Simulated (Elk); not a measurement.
**HfTeS: equation of state with BLYP+D4**

The system is HfTeS.

```
CELL_PARAMETERS angstrom
3.81538 0.00000 0.00000
-1.90769 3.30422 0.00000
0.00000 0.00000 6.60612
ATOMIC_POSITIONS crystal
Hf 0.33333 0.66667 0.02986
Te 0.00000 0.00000 0.74743
S 0.66667 0.33333 0.22271
```

The cell comes from a database or a generator and needn't be the stable form of this composition.

```json
{
  "Program": "Elk 11.2.3 (patched build)",
  "Task": "equation of state",
  "Functional": "BLYP",
  "Dispersion": "D4",
  "Potentials or basis": "APW+lo converged",
  "rgkmax": "10",
  "k mesh": "5 × 5 × 3",
  "Occupations": "fermi-dirac, width 0.05 eV",
  "Spin": "no spin polarisation",
  "Local orbitals added to the species files": "[\"S d\"]",
  "Muffin-tin radii": "Te 2.34, Hf 2.52, S 1.98 bohr",
  "gmaxvr": "20",
  "lmaxapw": "10",
  "lmaxo": "10",
  "nrmtscf": "1.5",
  "nxlo": "2",
  "lorbcnd": "yes",
  "nempty": "8",
  "epspot": "1e-06",
  "epsengy": "1e-05",
  "maxscl": "120",
  "tforce": "yes"
}
```

* Equilibrium volume: 28.20 Å³/atom
* Bulk modulus at fixed shape and positions: 71 GPa
* Pressure derivative of the bulk modulus: 3.7

Energy against volume, from the lowest point:
```tsv
volume (Å³/atom)	energy (meV/atom)
26.095	39.15
26.650	20.49
27.206	8.12
27.761	1.44
28.316	0.00
28.871	3.28
29.426	10.88
```

It took 61 min on 4 threads of Arm Neoverse N1, with other jobs on the host.

Caveat: the k mesh is coarse (spacing up to 0.38 Å⁻¹), so the values aren't converged; the cell was scaled at fixed shape and fractional positions, which overstates the stiffness of a crystal with free parameters, most of all of layers and chains. The run has no spin-orbit coupling, so splittings on Hf, Te are missing.
